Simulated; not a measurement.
# BGeNH+ (quintet): one geometry, many settings, part 2 of 2

Gaussian basis; the settings change from run to run.

**8. CCSD on ROHF/cc-pVDZ**

in.yaml reads:

```yaml
crystal:
  periodic: [false, false, false]
  atoms:
    - {symbol: B, position_ang: [0.000000, 0.535353, 1.574476]}
    - {symbol: Ge, position_ang: [0.000000, 0.049350, -0.507987]}
    - {symbol: N, position_ang: [0.000000, -0.770467, 1.248606]}
    - {symbol: H, position_ang: [0.000000, 1.408034, 2.370817]}
basis:
  gaussian: {orbitals: cc-pVDZ, fitting: {mean_field: def2-universal-jkfit}}
total_charge: 1
magnetization: {spin_polarized: false, initial_magnetization: 4}
correlation: {method: ccsd, electrons: outside_noble_gas}
scf: {omitted_lower_state_checks: [cluster_reference]}
output: {forces: true}
```

The run is started by

```
$ dft run in.yaml --threads 1 --pin off --events-out ev --progress --plain --max-ram 2393MiB
```

The program printed:

```text
Functional definition: HF
  name "HF"
  cite "Fock, Z. Phys. 61, 126 (1930) doi:10.1007/BF01340294"
  parent pbe
  exchange = exact_x
  correlation = 0
these checks for a lower state are left out or cut short: cluster_reference
436 factors; integrals over basis functions are off by at most 2.3e-1 eV
mean field evaluation 1: about -58624.2632 eV, gradient 3.0e1 eV
mean field evaluation 2: about -58623.5766 eV, gradient 3.4e1 eV
mean field evaluation 4: about -58629.3385 eV, gradient 1.7e0 eV
mean field evaluation 8: about -58629.3982 eV, gradient 8.6e-3 eV
mean field evaluation 16: about -58626.2742 eV, gradient 7.6e0 eV
mean field evaluation 32: about -58629.3754 eV, gradient 8.5e-1 eV
mean field -58629.39821211 eV, -2154.5906438615 hartree, gradient 4.2e-6 eV, S^2 6.000000; 4 other end points of the search recorded, 0 dependent functions left out
16 core orbitals not correlated: weight in the atoms' cores, before any rotation towards them, 0.997 or more for the frozen orbitals, at most 0.003 for the correlated occupied ones
reference -58629.39821211 eV, -2154.5906438615 hartree; 8, 4 occupied and 36, 40 virtual orbitals, 436 factors
second order -6.09677102 eV of doubles, -0.14885677 eV of singles
cycle   1  -6.75911569 eV  change   -5.1e-1 eV  update   7.6e-2
cycle   2  -7.02480037 eV  change   -2.7e-1 eV  update   3.0e-2
cycle   3  -7.08799555 eV  change   -6.3e-2 eV  update   1.6e-2
cycle   4  -7.08813696 eV  change   -1.4e-4 eV  update   7.1e-3
cycle   5  -7.08947980 eV  change   -1.3e-3 eV  update   3.2e-3
cycle   6  -7.09019868 eV  change   -7.2e-4 eV  update   1.6e-3
cycle   7  -7.09048824 eV  change   -2.9e-4 eV  update   7.5e-4
cycle   8  -7.09069003 eV  change   -2.0e-4 eV  update   3.1e-4
cycle   9  -7.09059858 eV  change    9.1e-5 eV  update   1.3e-4
cycle  10  -7.09061175 eV  change   -1.3e-5 eV  update   5.1e-5
cycle  11  -7.09061762 eV  change   -5.9e-6 eV  update   2.5e-5
cycle  12  -7.09061004 eV  change    7.6e-6 eV  update   1.1e-5
cycle  13  -7.09060474 eV  change    5.3e-6 eV  update   5.2e-6
cycle  14  -7.09060079 eV  change    4.0e-6 eV  update   2.0e-6
cycle  15  -7.09060105 eV  change   -2.7e-7 eV  update   8.1e-7
cycle  16  -7.09060148 eV  change   -4.2e-7 eV  update   3.7e-7
the calculation of the forces begins
Total energy: -58636.48881359 eV, -2154.8512186597 hartree
Atom 0 at     0.000000     0.535353     1.574476 Å, force     0.000000     5.026654     1.395052 eV/Å
Atom 1 at     0.000000     0.049350    -0.507987 Å, force    -0.000000     0.966013    -2.773525 eV/Å
Atom 2 at     0.000000    -0.770467     1.248606 Å, force     0.000000    -6.077993     1.154008 eV/Å
Atom 3 at     0.000000     1.408034     2.370817 Å, force     0.000000     0.085327     0.224465 eV/Å
Dipole moment:     0.000000     0.309571     0.371147 e Å
Checks for a lower state left out: cluster_reference
```

Wall time 8 s (1 thread of Arm Neoverse N1, shared host).

From the report: correlation -7.0906 eV; T1 0.026; largest double amplitude 0.05.

**9. CCSD(T)/cc-pVDZ**

in.yaml reads:

```yaml
crystal:
  periodic: [false, false, false]
  atoms:
    - {symbol: B, position_ang: [0.000000, 0.535353, 1.574476]}
    - {symbol: Ge, position_ang: [0.000000, 0.049350, -0.507987]}
    - {symbol: N, position_ang: [0.000000, -0.770467, 1.248606]}
    - {symbol: H, position_ang: [0.000000, 1.408034, 2.370817]}
basis:
  gaussian: {orbitals: cc-pVDZ}
total_charge: 1
magnetization: {spin_polarized: true, initial_magnetization: 4}
hamiltonian: {xc: {name: PBE}}
correlation: {method: ccsd_t, electrons: valence, diis_vectors: 1}
```

The command is unchanged.

The program printed:

```text
Functional definition: PBE
  name "PBE"
  cite "Perdew, Burke & Ernzerhof, Phys. Rev. Lett. 77, 3865 (1996) doi:10.1103/PhysRevLett.77.3865"
  parent pbe
  parameter kappa = 0.804
  parameter beta = 0.06672455060314922
  exchange = pbe_x(kappa = kappa, mu = beta*pi^2/3)
  correlation = pbe_c(beta = beta)
640 factors; integrals over basis functions are off by at most 7.7e-4 eV
mean field evaluation 1: about -58636.7254 eV, gradient 7.7e1 eV
mean field evaluation 2: about -58636.7220 eV, gradient 7.7e1 eV
mean field evaluation 4: about -58664.3082 eV, gradient 2.8e1 eV
mean field evaluation 8: about -58673.2417 eV, gradient 1.5e0 eV
mean field evaluation 16: about -58673.2558 eV, gradient 3.6e-4 eV
mean field evaluation 32: about -58672.1963 eV, gradient 2.2e-6 eV
mean field evaluation 64: about -58673.0512 eV, gradient 2.1e0 eV
mean field evaluation 96: about -58646.9266 eV, gradient 1.5e1 eV
mean field -58673.25578659 eV, -2156.2023799961 hartree, gradient 4.5e-6 eV, S^2 6.004171; 6 other end points of the search recorded, 0 dependent functions left out
11 core orbitals not correlated: weight in the atoms' cores, before any rotation towards them, 1.000 or more for the frozen orbitals, at most 0.000 for the correlated occupied ones
reference -58628.64854010 eV, -2154.5630939234 hartree; 13, 9 occupied and 36, 40 virtual orbitals, 640 factors
second order -7.12912548 eV of doubles, -0.67840986 eV of singles
cycle   1  -7.87834075 eV  change   -8.0e-2 eV  update   8.1e-2
cycle   2  -8.14288367 eV  change   -2.6e-1 eV  update   2.8e-2
cycle   3  -8.17635620 eV  change   -3.3e-2 eV  update   1.3e-2
cycle   4  -8.21373714 eV  change   -3.7e-2 eV  update   7.8e-3
cycle   5  -8.21283303 eV  change    9.0e-4 eV  update   4.6e-3
cycle   6  -8.21824912 eV  change   -5.4e-3 eV  update   2.9e-3
cycle   7  -8.21636538 eV  change    1.9e-3 eV  update   1.9e-3
cycle   8  -8.21821635 eV  change   -1.9e-3 eV  update   1.3e-3
cycle   9  -8.21763332 eV  change    5.8e-4 eV  update   8.4e-4
cycle  10  -8.21843841 eV  change   -8.1e-4 eV  update   5.5e-4
cycle  11  -8.21821800 eV  change    2.2e-4 eV  update   3.6e-4
cycle  12  -8.21852938 eV  change   -3.1e-4 eV  update   2.4e-4
cycle  13  -8.21844912 eV  change    8.0e-5 eV  update   1.6e-4
cycle  14  -8.21859010 eV  change   -1.4e-4 eV  update   1.1e-4
cycle  15  -8.21855132 eV  change    3.9e-5 eV  update   7.2e-5
cycle  16  -8.21860885 eV  change   -5.8e-5 eV  update   4.7e-5
cycle  17  -8.21859357 eV  change    1.5e-5 eV  update   3.2e-5
cycle  18  -8.21861902 eV  change   -2.5e-5 eV  update   2.2e-5
cycle  19  -8.21861198 eV  change    7.0e-6 eV  update   1.5e-5
perturbative correction -0.31634676 eV, -0.0116255289 hartree
Total energy: -58637.18349884 eV, -2154.8767478719 hartree
```

Run time: 20 s. Hardware: 1 thread of Arm Neoverse N1, shared host.

From the report: ⟨S²⟩ of the determinant 6.004 (pure quintet: 6.00); correlation -8.5350 eV; T1 0.024; largest double amplitude 0.05. The orbitals are Kohn-Sham ones, so correlation energy and T1 don't compare with those on Hartree-Fock orbitals.

**10. BCCD(T) on UHF/cc-pVDZ**

in.yaml: that of step 9 with these lines changed.

```diff
@@ -8,6 +8,6 @@
 basis:
-  gaussian: {orbitals: cc-pVDZ}
+  gaussian: {orbitals: cc-pVDZ, point_charges: [{charge: 1.00, position_ang: [3.254, 0.250, -0.420]}]}
 total_charge: 1
 magnetization: {spin_polarized: true, initial_magnetization: 4}
-hamiltonian: {xc: {name: PBE}}
-correlation: {method: ccsd_t, electrons: valence, diis_vectors: 1}
+correlation: {method: bccd_t, electrons: outside_noble_gas}
+output: {forces: true}
```

Same command.

The program printed:

```text
Functional definition: HF
  name "HF"
  cite "Fock, Z. Phys. 61, 126 (1930) doi:10.1007/BF01340294"
  parent pbe
  exchange = exact_x
  correlation = 0
640 factors; integrals over basis functions are off by at most 7.7e-4 eV
mean field evaluation 1: about -58621.2301 eV, gradient 2.5e1 eV
mean field evaluation 2: about -58621.3543 eV, gradient 2.4e1 eV
mean field evaluation 4: about -58625.6982 eV, gradient 3.1e0 eV
mean field evaluation 8: about -58625.9912 eV, gradient 5.5e-1 eV
mean field evaluation 16: about -58626.0258 eV, gradient 2.1e-6 eV
mean field evaluation 32: about -58625.8103 eV, gradient 2.1e0 eV
mean field evaluation 64: about -58624.6667 eV, gradient 4.9e-1 eV
mean field evaluation 96: about -58622.7151 eV, gradient 4.1e-1 eV
mean field evaluation 128: about -58618.0102 eV, gradient 2.9e1 eV
mean field evaluation 160: about -58621.4817 eV, gradient 1.8e0 eV
mean field evaluation 192: about -58621.8799 eV, gradient 8.8e-1 eV
mean field evaluation 224: about -58622.6819 eV, gradient 4.4e-1 eV
mean field evaluation 256: about -58624.6689 eV, gradient 6.4e-4 eV
mean field -58626.02581633 eV, -2154.4667106026 hartree, gradient 7.0e-6 eV, S^2 6.027512; 6 other end points of the search recorded, 0 dependent functions left out
determinant -58626.02581633 eV, -2154.4667106026 hartree, with singles and doubles -58632.86068479 eV, -2154.7178873856 hartree
determinant -58624.66891535 eV, -2154.4168454112 hartree, with singles and doubles -58631.75465458 eV, -2154.6772415253 hartree
determinant -58622.70897663 eV, -2154.3448189918 hartree, with singles and doubles -58629.46012764 eV, -2154.5929192153 hartree
16 core orbitals not correlated: weight in the atoms' cores, before any rotation towards them, 0.996 or more for the frozen orbitals, at most 0.003 for the correlated occupied ones
reference -58626.02581633 eV, -2154.4667106026 hartree; 8, 4 occupied and 36, 40 virtual orbitals, 640 factors
second order -5.85190116 eV of doubles, -0.00000000 eV of singles
cycle   1  -6.81288717 eV  change    2.2e-2 eV  update   9.1e-3
cycle   2  -6.81531120 eV  change   -2.4e-3 eV  update   3.0e-3
cycle   3  -6.81422696 eV  change    1.1e-3 eV  update   2.2e-3
cycle   4  -6.81318825 eV  change    1.0e-3 eV  update   1.3e-3
cycle   5  -6.81385567 eV  change   -6.7e-4 eV  update   7.4e-4
cycle   6  -6.81380442 eV  change    5.1e-5 eV  update   4.4e-4
cycle   7  -6.81366367 eV  change    1.4e-4 eV  update   2.9e-4
cycle   8  -6.81366049 eV  change    3.2e-6 eV  update   2.0e-4
cycle   9  -6.81363385 eV  change    2.7e-5 eV  update   1.6e-4
cycle  10  -6.81364253 eV  change   -8.7e-6 eV  update   1.2e-4
cycle  11  -6.81366239 eV  change   -2.0e-5 eV  update   7.0e-5
cycle  12  -6.81365899 eV  change    3.4e-6 eV  update   3.4e-5
cycle  13  -6.81366629 eV  change   -7.3e-6 eV  update   1.7e-5
cycle  14  -6.81366347 eV  change    2.8e-6 eV  update   9.2e-6
cycle  15  -6.81366344 eV  change    2.3e-8 eV  update   4.8e-6
cycle  16  -6.81366294 eV  change    5.0e-7 eV  update   2.6e-6
cycle  17  -6.81366269 eV  change    2.5e-7 eV  update   1.3e-6
cycle  18  -6.81366266 eV  change    2.8e-8 eV  update   6.6e-7
perturbative correction -0.26565746 eV, -0.0097627317 hartree
the calculation of the forces begins
Total energy: -58633.10513646 eV, -2154.7268708187 hartree
Atom 0 at     0.000000     0.535353     1.574476 Å, force    -0.476522     5.215843     1.896959 eV/Å
Atom 1 at     0.000000     0.049350    -0.507987 Å, force    -0.210805     0.887236    -3.060259 eV/Å
Atom 2 at     0.000000    -0.770467     1.248606 Å, force    -0.003911    -6.300113     1.100402 eV/Å
Atom 3 at     0.000000     1.408034     2.370817 Å, force     0.075556     0.197708     0.286476 eV/Å
Dipole moment:    -0.306703     0.293309     0.529815 e Å
```

It took 24 s on 1 thread of Arm Neoverse N1, shared host; peak memory 0.27 GiB.

From the report: ⟨S²⟩ of the determinant 6.028 (pure quintet: 6.00); correlation -7.0793 eV; largest double amplitude 0.04.

**11. The runs in one table**

 † marks a result that the program doubts.

| level | correlated | functions | energy (eV) | time |
| --- | --- | --- | --- | --- |
| BCCD(T) on UHF/cc-pVDZ | outside noble gas | 60 | -58636.7659 | 14 s |
| MRCISD+Q(relaxed)(6,5)/STO-3G † | outside noble gas | 29 | -57964.8959 | 2.2 s |
| MP2 on UHF/cc-pVDZ | valence | 60 | -58636.0154 | 5.5 s |
| CCSD(T) on UHF/6-31G | valence | 49 | -58628.4843 | 16 s |
| CCSDT(Q) on ROHF/STO-3G | valence | 29 | -57964.9864 | 22 s |
| MP2 on UHF/cc-pVDZ | outside noble gas | 60 | -58635.5554 | 3.1 s |
| CCSD on ROHF/cc-pVDZ | outside noble gas | 60 | -58636.4888 | 8 s |
| CCSD(T)/cc-pVDZ (on PBE orbitals) | valence | 60 | -58637.1835 | 20 s |
| BCCD(T) on UHF/cc-pVDZ (beside a point charge) | outside noble gas | 60 | -58633.1051 | 24 s |

**12. What came out**

The summary covers parts 1 to 2.

| quantity | value |
| --- | --- |
| runs | 9 |
| quickest | MRCISD+Q(relaxed)(6,5)/STO-3G †, 2.2 s |
| slowest | BCCD(T) on UHF/cc-pVDZ (beside a point charge), 24 s |

In words: Total energies in different bases, with other cores or another treatment of relativity can't be set against each other. «valence» and «outside noble gas» are the program's key words; the logs give how many orbitals each freezes, and for Ga to Kr the 3d shell needn't follow the word's plain sense. BCCD(T) on UHF/cc-pVDZ (beside a point charge) took 11 times as long as MRCISD+Q(relaxed)(6,5)/STO-3G †; the jobs differ in more than the method.
